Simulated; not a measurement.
# Sr: substituted relatives, part 2 of 3

The structure type of Sr is kept and its elements are changed: Sr → Mg; Sr → Co. Wanted are volume, gap and formation energy of each.

DFT PBEsol, scalar-relativistic, plane waves, PAW.

### 7 A first look at the start (Co)

Contents of input.yaml:

```yaml
crystal:
  lattice:
    - [3.1040411913, 0.0, 0.0]
    - [-1.5520205957, 2.6881785261, 0.0]
    - [0.0, 0.0, 5.090245743]
  atoms:
    - { symbol: Co, position: [0.3333333333, 0.6666666667, 0.25], spin: 3.0 }
    - { symbol: Co, position: [0.6666666667, 0.3333333333, 0.75], spin: 3.0 }
basis:
  ecutwfc: 420
kpoints:
  mp_grid: { grid: [6, 6, 4] }
hamiltonian:
  xc: pbesol
scf:
  occupations: { method: gaussian, width: 0.1 }
  lower_state_search: "off"
output:
  forces: true
  stress: true
  eigenvalues: true
  populations: true
magnetization:
  spin_polarized: true
```

The run is started by

```bash
$ dft run input.yaml --threads 1 --pin off --max-ram 2560MiB --backend cpu --events-out ev --progress --plain --runs-dir out
```

The log of the run, cut to the lines that bear on the results:

```text
[...]
SCF converged after 9 iterations
Magnetization: 4.0138 μB (19.0069 up, 14.9931 down)
Absolute magnetization: 4.5155 μB (∫|ρ↑−ρ↓|, with the PAW one-centre terms)
Spin contamination: 0.1319 ħ² per cell (⟨S²⟩ above its minimum at these occupations)
Per-site moments (μB) at R_I (Å): [(2.1092537901795403, 1.2804169914209877), (2.1092537901795407, 1.2804169914209877)]
Free energy (F): -10181.706908 eV
[...]
--- Stress (GPa, compression-positive) ---
      -30.618110       0.000000       0.000000
        0.000000     -30.618110       0.000000
        0.000000       0.000000     -31.586907
  P = ⅓ Tr σ = -30.9410 GPa (-309.410 kbar)
--- Band table (eV; the first three rows and the last of 42) ---
[... band rows left out ...]
[...]
--- Löwdin populations: 2 sites ---
  site symbol       q [e]    m [muB]
     0     Co     16.7735     2.1014
     1     Co     16.7735     2.1014
  spilling = 0.013326 (of n_electrons = 34.000000)
```

It took 8 s on 1 thread of AMD EPYC, shared host; peak memory 0.33 GiB.

Site by site:

```
atom  moment in the atom's sphere (μB)  Löwdin electrons
 Co1                              2.11             16.77
 Co2                              2.11             16.77
```

The Löwdin counts miss 0.45 of the 34 electrons, which the atomic orbitals do not span, so they are no charges.

The probe gives pressure -30.9 GPa, largest force 0.00 eV/Å, gap on this mesh none (metal). Stress or forces are large, so a loose relaxation on a coarse mesh comes first.

### 8 Rough relaxation on the coarse mesh (Co)

Contents of input.yaml:

```yaml
crystal:
  lattice:
    - [3.1040411913, 0.0, 0.0]
    - [-1.5520205957, 2.6881785261, 0.0]
    - [0.0, 0.0, 5.090245743]
  atoms:
    - { symbol: Co, position: [0.3333333333, 0.6666666667, 0.25], spin: 2.32 }
    - { symbol: Co, position: [0.6666666667, 0.3333333333, 0.75], spin: 2.32 }
basis:
  ecutwfc: 420
kpoints:
  mp_grid: { grid: [6, 6, 4] }
hamiltonian:
  xc: pbesol
scf:
  occupations: { method: gaussian, width: 0.1 }
output:
  forces: true
  stress: true
  eigenvalues: true
  populations: true
magnetization:
  spin_polarized: true
relax:
  adjacent_minimum: "off"
  f_tol: 0.05
  max_steps: 60
  cell: { stress_tol: 0.5 }
```

The run is started by

```bash
$ dft run input.yaml --threads 1 --pin off --max-ram 2560MiB --backend cpu --events-out ev --progress --plain --runs-dir out
```

The log of the run:

```text
Warning: RAYON_NUM_THREADS=1 ignored (pool sized by the plan → 1); use --threads N
[... 2 set-up lines as earlier in the session ...]
Pseudopotential: Co, paw, valence charge 17, recommended cutoff 420 eV (normal), Co.paw
[... 3 set-up lines as earlier in the session ...]
Crystal: 2 atoms, lattice volume = 42.474 Å³
Basis set: ecut = 420 eV, 833 PW (Γ), exchange–correlation on 48×48×72 points (8 copies of the dense FFT grid, shifted against one another)
Bands: 24, of which v1, the nominal top of the filled ones, is band 17 counted from 1 (16 counted from 0)
[... 1 set-up line as earlier in the session ...]
Space group: P63/mmc (ITA 194), of the structure as read, at distance tolerance 3.5e-5 Å
Magnetic group: BNS 194.263 (UNI 1493), of the structure as read, at distance tolerance 3.5e-5 Å
k-points: 21 of 144
Non-local potential: Co, projectors of the file, l = 0: 3, l = 1: 2, l = 2: 3, l = 3: 1
[... 1 set-up line as earlier in the session ...]
PAW frozen core: Co, regenerated for the run's functional, and the local potential with it (the file was generated under x = pbe(κ = 0.804, μ = 0.2195149727645171), c = pbe(β = 0.06672455060314922))
PAW one-centre angular grid: Co, 590 points (default); XC on 64 Gauss nodes
Initial density: superposition of atomic densities (chi_scale 0.1, normalization cell)
Starting moments: Σ|m| = 4.64 μB on 2 of 2 sites
[... 2 set-up lines as earlier in the session ...]
iter 1 solved again at ethr=7.49e-5 eV; its pass at ethr=3.10e-3 eV (dr2=2.55e-2 eV) is discarded
SCF iter   1: F=—  HF=-10180.724582 eV  |F-HF|=—  |Δ(HF+E_count)|=         —  Δρ=2.18e-2 (↑1.93e-2 ↓2.18e-2)  dr2=2.53e-2  dr2_m=1.45e-1  M=4.362 μB ∫|m|=4.628 μB  β_m=0.30  ethr=7.49e-5  ⟨swp⟩=1.2  Hψ=5101  notcnv=0
Mixer restart at iter 1: flushing history
preconditioner: auto → Kerker (q_TF=auto, 2.629 Å⁻¹)  [metal: Δε(μ)=0.058 eV  Ē_g=6.348 eV  σ=0.100 eV  W_gap=0.30  n_scr=10 (ndim 8)  ℏωp=24.2 eV  f_vac=0.000  D(μ)=5.17/eV (n_scr^D=72)]
spin=Collinear: Kerker preconditioning applied to the charge; magnetization (m = ρ↑ − ρ↓) channel mixes plain (no charge-response kernel on spin).
SCF iter   2: F=—  HF=-10181.070982 eV  |F-HF|=—  |Δ(HF+E_count)|=         —  Δρ=1.53e-2 (↑1.53e-2 ↓1.17e-2)  dr2=2.73e-2  dr2_m=5.78e-2  M=4.282 μB ∫|m|=4.601 μB  β_m=0.30  ethr=7.43e-5  ⟨swp⟩=1.5  Hψ=1343  notcnv=0
Mixer restart at iter 2: flushing history
SCF iter   3: F=—  HF=-10181.305196 eV  |F-HF|=—  |Δ(HF+E_count)|=   2.34e-1  Δρ=1.01e-2 (↑1.01e-2 ↓6.38e-3)  dr2=3.51e-2  dr2_m=1.48e-2  M=4.166 μB ∫|m|=4.550 μB  β_m=0.50  ethr=7.43e-5  ⟨swp⟩=2.1  Hψ=1558  notcnv=0
SCF iter   4: F=—  HF=-10181.620347 eV  |F-HF|=—  |Δ(HF+E_count)|=   3.15e-1  Δρ=5.92e-3 (↑4.15e-3 ↓5.92e-3)  dr2=2.49e-2  dr2_m=3.78e-3  M=4.030 μB ∫|m|=4.499 μB  β_m=0.75  ethr=7.43e-5  ⟨swp⟩=2.5  Hψ=2094  notcnv=0  defer=13
SCF iter   5: F=—  HF=-10181.697753 eV  |F-HF|=—  |Δ(HF+E_count)|=   7.74e-2  Δρ=5.52e-3 (↑3.92e-3 ↓5.52e-3)  dr2=2.89e-2  dr2_m=6.43e-4  M=4.014 μB ∫|m|=4.496 μB  β_m=0.66  ethr=7.33e-5  ⟨swp⟩=1.5  Hψ=1225  notcnv=0  defer=14
SCF iter   6: F=—  HF=-10181.703408 eV  |F-HF|=—  |Δ(HF+E_count)|=   5.65e-3  Δρ=3.09e-3 (↑1.82e-3 ↓3.09e-3)  dr2=4.53e-3  dr2_m=2.68e-4  M=4.013 μB ∫|m|=4.512 μB  β_m=0.68  ethr=7.33e-5  ⟨swp⟩=2.7  Hψ=1884  notcnv=0  defer=28
SCF iter   7: F=—  HF=-10181.706371 eV  |F-HF|=—  |Δ(HF+E_count)|=   2.96e-3  Δρ=1.78e-3 (↑9.43e-4 ↓1.78e-3)  dr2=1.41e-3  dr2_m=9.82e-5  M=4.014 μB ∫|m|=4.514 μB  β_m=0.84  ethr=1.33e-5  ⟨swp⟩=2.0  Hψ=1552  notcnv=0  defer=28
SCF iter   8: F=—  HF=-10181.706884 eV  |F-HF|=—  |Δ(HF+E_count)|=   5.12e-4  Δρ=4.08e-4 (↑1.24e-4 ↓4.08e-4)  dr2=3.53e-5  dr2_m=1.97e-5  M=4.014 μB ∫|m|=4.515 μB  β_m=0.92  ethr=4.15e-6  ⟨swp⟩=2.0  Hψ=1368  notcnv=0  defer=28
SCF iter   9: F=—  HF=-10181.706908 eV  |F-HF|=—  |Δ(HF+E_count)|=   2.41e-5  Δρ=9.20e-5 (↑6.90e-5 ↓9.20e-5)  dr2=1.29e-6  dr2_m=2.24e-6  M=4.014 μB ∫|m|=4.516 μB  β_m=0.96  ethr=1.04e-7  ⟨swp⟩=2.0  Hψ=1731  notcnv=0  defer=28
SCF iter  10: F=—  HF=-10181.706908 eV  |F-HF|=—  |Δ(HF+E_count)|=   7.56e-7  Δρ=2.46e-5 (↑2.27e-5 ↓2.46e-5)  dr2=4.32e-7  dr2_m=6.70e-9  M=4.014 μB ∫|m|=4.516 μB  β_m=0.98  ethr=3.80e-9  ⟨swp⟩=2.1  Hψ=1275  notcnv=0  defer=28
SCF iter  11: F=—  HF=-10181.706908 eV  |F-HF|=—  |Δ(HF+E_count)|=   4.20e-8  Δρ=5.35e-6 (↑2.50e-6 ↓5.35e-6)  dr2=1.59e-8  dr2_m=1.51e-9  M=4.014 μB ∫|m|=4.516 μB  β_m=0.99  ethr=1.27e-9  ⟨swp⟩=2.0  Hψ=1326  notcnv=0  defer=28
SCF iter  12: F=-10181.706908 eV  HF=-10181.706908 eV  |F-HF|=5.38e-9  |Δ(HF+E_count)|=   1.71e-9  Δρ=2.50e-6 (↑2.01e-6 ↓2.50e-6)  dr2=7.62e-9  dr2_m=3.43e-11  M=4.014 μB ∫|m|=4.516 μB  ethr=4.69e-11  ⟨swp⟩=4.1  Hψ=3216  notcnv=0
SCF 1 converged in 12 iterations: F = -10181.706908 eV  dr2 = 7.62e-9
relax step   1: F+E_penalty+E_count = -10181.70690844 eV  Δ(F+E_penalty+E_count) = +0.000e0 eV  max|allowed force component| = 1.503e-17 eV/Å  Δτ_max = 0.0000 Å  P = -30.941 GPa  Ω = 42.474 Å³  (12 SCF iters, dr2 threshold 1.00e-7 eV, accepted)
[... from here on, the SCF cycles and remarks between the steps are left out ...]
relax step   2: F+E_penalty+E_count = -10182.90166810 eV  Δ(F+E_penalty+E_count) = -1.195e0 eV  max|allowed force component| = 6.397e-18 eV/Å  Δτ_max = 0.0000 Å  P = -34.979 GPa  Ω = 36.684 Å³  energy of the carried Pulay correction = +3.456e-3 eV  (9 SCF iters, dr2 threshold 2.00e-7 eV, accepted)
relax step   3: F+E_penalty+E_count = -10184.11584274 eV  Δ(F+E_penalty+E_count) = -1.214e0 eV  max|allowed force component| = 1.388e-17 eV/Å  Δτ_max = 0.0000 Å  P = -38.036 GPa  Ω = 31.412 Å³  energy of the carried Pulay correction = +7.077e-3 eV  (10 SCF iters, dr2 threshold 2.00e-7 eV, accepted)
relax step   4: F+E_penalty+E_count = -10185.16265786 eV  Δ(F+E_penalty+E_count) = -1.047e0 eV  max|allowed force component| = 5.320e-17 eV/Å  Δτ_max = 0.0000 Å  P = -34.567 GPa  Ω = 26.903 Å³  energy of the carried Pulay correction = +1.061e-2 eV  (10 SCF iters, dr2 threshold 2.00e-7 eV, accepted)
relax step   5: F+E_penalty+E_count = -10185.90747184 eV  Δ(F+E_penalty+E_count) = -7.448e-1 eV  max|allowed force component| = 6.939e-18 eV/Å  Δτ_max = 0.0000 Å  P = -17.029 GPa  Ω = 22.646 Å³  energy of the carried Pulay correction = +1.439e-2 eV  (8 SCF iters, dr2 threshold 2.00e-7 eV, accepted)
relax step   6: F+E_penalty+E_count = -10186.01810473 eV  Δ(F+E_penalty+E_count) = -1.106e-1 eV  max|allowed force component| = 2.776e-17 eV/Å  Δτ_max = 0.0000 Å  P = +2.508 GPa  Ω = 20.509 Å³  energy of the carried Pulay correction = +1.647e-2 eV  (8 SCF iters, dr2 threshold 2.00e-7 eV, accepted)
relax step   7: F+E_penalty+E_count = -10186.02309280 eV  Δ(F+E_penalty+E_count) = -4.988e-3 eV  max|allowed force component| = 2.776e-17 eV/Å  Δτ_max = 0.0000 Å  P = -0.085 GPa  Ω = 20.682 Å³  energy of the carried Pulay correction = +1.629e-2 eV  (7 SCF iters, dr2 threshold 2.00e-7 eV, accepted)
relax step   8: F+E_penalty+E_count = -10186.02330655 eV  Δ(F+E_penalty+E_count) = -2.137e-4 eV  max|allowed force component| = 7.401e-17 eV/Å  Δτ_max = 0.0000 Å  P = -0.129 GPa  Ω = 20.692 Å³  energy of the carried Pulay correction = +1.628e-2 eV  (6 SCF iters, dr2 threshold 2.00e-7 eV, accepted)
relax step   9: F+E_penalty+E_count = -10186.01630830 eV  Δ(F+E_penalty+E_count) = +6.998e-3 eV  max|allowed force component| = 8.327e-17 eV/Å  Δτ_max = 0.0000 Å  P = -0.228 GPa  Ω = 20.692 Å³  stress off target by 2.77e-1 GPa  SCF on the basis re-selected at this cell (its energy is not comparable with the rows above)  (7 SCF iters)
basis re-selected at this cell: Δ(F+E_penalty+E_count) = +6.998e-3 eV, ΔP = -0.099 GPa vs the last step (what re-selecting the basis moved, of the pressure what is left beyond the Pulay correction that the steps carried, after the strain that the cell walked since its last selection, with what the two solves' SCF thresholds leave and, on support functions, any second-order correction that the steps lacked; it is no measure of the basis error at this ecutwfc). The dense FFT grid was sized anew with the basis: this SCF ran on 18×18×27 points, the steps before it on 24×24×36, so part of this shift can come from that change (see relax.cell in the input reference). This SCF's stress stands 2.77e-1 GPa from its target on what of the cell is left free (relax.cell.stress_tol is 5.00e-1 GPa) and its largest allowed force component is 8.33e-17 eV/Å (relax.f_tol is 5.00e-2 eV/Å): within both
SCF converged after 7 iterations
Magnetization: 3.0913 μB (18.5456 up, 15.4544 down)
Absolute magnetization: 3.3508 μB (∫|ρ↑−ρ↓|, with the PAW one-centre terms)
Spin contamination: 0.0390 ħ² per cell (⟨S²⟩ above its minimum at these occupations)
Per-site moments (μB) at R_I (Å): [(1.6057255361786407, 1.0058950234236772), (1.6057255361786407, 1.0058950234236772)]
Free energy (F): -10186.016308 eV
Harris-Foulkes:  -10186.016308 eV  (|F-HF|=3.44e-10)
Internal energy: -10186.008234 eV  (E = F + TS)
E sigma→0 (E₀):  -10186.012271 eV
Entropy (-TS):   -0.008074 eV (-4.037 meV/atom)
Fermi energy:    19.583994 eV
--- Per-component energies (eV) ---
  E_band       = -455.216370
  E_kinetic    = 910.563681
  E_local      = -5528.932725  (includes V_loc(G=0)·N_el)
  E_nonlocal   = 911.328804
  E_hartree    = 2318.383134
  E_xc         = -316.490705
  E_vxc        = -410.348343  (∫ρ·V_xc dr)
  E_paw        = -2965.439597  (= ΣΔE_a)
  E_vpaw       = -974.592144  (= ΣTr[D̂ρ^β])
  E_aug_tail   = 0.000113  (compensation charges beyond the density's cutoff)
  E_ewald      = -5515.797777
  E_core_change = 0.376838  (= ΣΔE_core)
  E_smearing   = -0.008074  (= −TS)
  E_closure    = 0.000000  (closes the sum)
  Σ components = -10186.016308   (vs F -10186.016308, Δ=0.00e0)
--- Forces (eV/Å), atoms counted from 1 ---
  atom   1  Co     0.00000000     0.00000000     0.00000000
  atom   2  Co    -0.00000000    -0.00000000     0.00000000
  max |Σ_I F_I| component: 0.00e0 eV/Å
--- Stress (GPa, compression-positive) ---
       -0.203424       0.000000       0.000000
        0.000000      -0.203424       0.000000
        0.000000       0.000000      -0.277456
  P = ⅓ Tr σ = -0.2281 GPa (-2.281 kbar)
--- Band table (eV; the first three rows and the last of 42) ---
  k-point 0 ↑: bands = ["-76.1214", "-76.0501", "-39.6982", "-39.3435", "-39.3435", "-39.3020", "-39.2867", "-39.2867", "10.2365", "14.1865", "16.9468", "16.9895", "16.9895", "17.3350", "17.3350", "17.7145", "17.7145", "18.9200", "18.9200", "19.3257", "26.3281", "41.7019", "44.5901", "44.5901"]
  k-point 1 ↑: bands = ["-76.1110", "-76.0605", "-39.6411", "-39.3609", "-39.3352", "-39.3352", "-39.2950", "-39.2950", "10.8796", "13.9665", "16.7817", "16.8770", "16.8770", "17.1690", "17.1690", "17.6276", "18.0624", "18.0624", "18.8694", "18.8694", "29.3617", "40.7684", "42.2128", "43.8182"]
  k-point 2 ↑: bands = ["-76.0857", "-76.0857", "-39.5018", "-39.5018", "-39.3151", "-39.3151", "-39.3151", "-39.3151", "12.5589", "12.5589", "16.5874", "16.5874", "16.9163", "16.9163", "16.9163", "16.9163", "18.5821", "18.5821", "18.5821", "18.5821", "34.9742", "34.9742", "42.4357", "42.4357"]
  k-point 20 ↓: bands = ["-74.0836", "-74.0836", "-37.7134", "-37.7134", "-37.6159", "-37.6159", "-37.4606", "-37.4606", "16.7907", "16.7907", "16.8595", "16.8595", "17.7260", "17.7260", "19.3832", "19.3832", "20.7475", "20.7475", "26.1971", "26.1971", "27.9460", "27.9460", "30.2616", "30.2616"]
--- Relaxed structure (8 steps of the walk, 8 accepted, 1 SCFs on fresh bases) ---
  F+E_penalty+E_count = -10186.01630830 eV   max|allowed force component| = 8.327e-17 eV/Å   (the final SCF, on the basis selected at the relaxed cell)
  cell:  # Å, volume = 20.6919 Å³
    - [2.453220175432135, 2.281498277351925e-11, 0.0]
    - [-1.226610087735826, 2.124550992989339, 0.0]
    - [0.0, 0.0, 3.970062309337049]
  atoms:
    - { symbol: Co, position: [0.3333333333333333, 0.6666666666666665, 0.24999999999999994] }
    - { symbol: Co, position: [0.6666666666666665, 0.33333333333333326, 0.7499999999999998] }
--- Löwdin populations: 2 sites ---
  site symbol       q [e]    m [muB]
     0     Co     16.7872     1.5947
     1     Co     16.7872     1.5947
  spilling = 0.012516 (of n_electrons = 34.000000)
```

It took 66 s on 1 thread of AMD EPYC, shared host; peak memory 0.36 GiB.

Step by step:

| step | E - E(step 1) (eV/cell) | largest force component (eV/Å) | pressure (GPa) | volume (Å³) |
| --- | --- | --- | --- | --- |
| 1 | 0.0000 | 0.0000 | -30.94 | 42.47 |
| 2 | -1.1948 | 0.0000 | -34.98 | 36.68 |
| 3 | -2.4089 | 0.0000 | -38.04 | 31.41 |
| 4 | -3.4557 | 0.0000 | -34.57 | 26.90 |
| 5 | -4.2006 | 0.0000 | -17.03 | 22.65 |
| 6 | -4.3112 | 0.0000 | 2.51 | 20.51 |
| 7 | -4.3162 | 0.0000 | -0.08 | 20.68 |
| 8 | -4.3164 | 0.0000 | -0.13 | 20.69 |
| 9 | -4.3094 | 0.0000 | -0.23 | 20.69 |

Step 1 is the start. Step 9 repeats the geometry before it on a plane-wave basis chosen anew for that cell, so its energy need not be comparable with the rows above.

|  | before | after | change |
| --- | --- | --- | --- |
| a (Å) | 3.104 | 2.453 | -21.0 % |
| b (Å) | 3.104 | 2.453 | -21.0 % |
| c (Å) | 5.090 | 3.970 | -22.0 % |
| volume (Å³/atom) | 21.24 | 10.35 | -51.3 % |
| shortest distance (Å) | 3.104 | 2.439 | -21.4 % |
| space group (0.01 Å) | P6_3/mmc | P6_3/mmc | same |

The run keeps the 24 symmetry operations of the start, so it could not have lowered the symmetry.

By site:

| atom | moment in the atom's sphere (μB) | Löwdin electrons |
| --- | --- | --- |
| Co1 | 1.61 | 16.79 |
| Co2 | 1.61 | 16.79 |

The Löwdin counts miss 0.43 of the 34 electrons, which the atomic orbitals do not span, so they are no charges.

(Continued in part 3 of 3.)
